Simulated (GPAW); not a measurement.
Runs of GPAW 26.7.0 on Ti3S2. The structure is trigonal, space group R32 (No. 155). The conventional cell has a = 5.426 Å, b = 5.426 Å, c = 9.713 Å, α = 90.00°, β = 90.00°, γ = 120.00°. Ti (site symmetry 2) is surrounded by 4 S at 2.42 to 2.44 Å. S (site symmetry 3) is surrounded by 6 Ti at 2.42 to 2.44 Å. The cell comes from a database or a generator and needn't be the stable form of this composition.

```csv
task,level,potentials or basis,U,cell,k mesh,cutoff (eV),maxiter,optimizer,fmax,max steps,convergence,gap on the mesh (eV),pressure (GPa),largest force (eV/Å)
relaxation of cell and atoms,PBEsol+D3,"PAW data sets generated in the run's folder for this functional, pw",-,relaxed,5 × 5 × 5,600,150,BFGS,0.02 eV/Å,60,density=1e-05 forces=0.0001,none,-0.1,0.02
band structure,LDA,"the program's PAW data sets (release 1.2.1) made for this functional, pw",-,as given,5 × 5 × 5,600,150,-,-,-,-,-,(b),0.09
single point,PBE,"GPAW PAW data sets (gpaw-data 1.2.1), pw",-,as given,5 × 5 × 5,450,120,-,-,-,default,none,0.4,0.04
single point,TB-mBJ,"GPAW PAW data sets for LDA (gpaw-data 1.2.1), pw",-,as given,6 × 6 × 6,600,150,-,-,-,-,none,-,-
band structure,PBEsol+U,"PAW data sets generated in the run's folder for this functional, pw",Ti d U = 3 eV,as given,6 × 6 × 6,600,150,-,-,-,-,-,(a),0.03
```

Alike in all rows: no spin polarisation; smearing fermi-dirac 0.05 eV.

Task: Estimate the missing entries.

Result: (a) -1.6; (b) -7.8.

Caveats: the real-space grid changes only in steps as the cell moves (some runs); pairwise dispersion overbinds metals, which lowers pressure and volume (some runs); the cutoff is short for stress and forces, so pressures can be off by a GPa or more (some runs); a model potential gives levels but no total energy (some runs); the PAW data sets were made with another functional, which shifts forces and pressure a little (some runs); U without spin polarisation on a metal has little footing (some runs).

A k mesh can miss the band edges.

A gap of «none» marks a metal or a gap under the smearing width.

Not every run made on this cell is shown here.

Wall time of the runs with 5 atoms in the input: PBE single point, 74 s; PBEsol+D3 cell relaxation, 2.9 min; LDA band structure, 3.4 min; PBEsol+U band structure, 4.2 min; TB-mBJ single point, 4.5 min. They ran on one thread of various AMD EPYC, Arm Neoverse and Intel Xeon processors. The times give a sense of scale, and aren't a controlled comparison. The hosts were shared, so the times are rough.
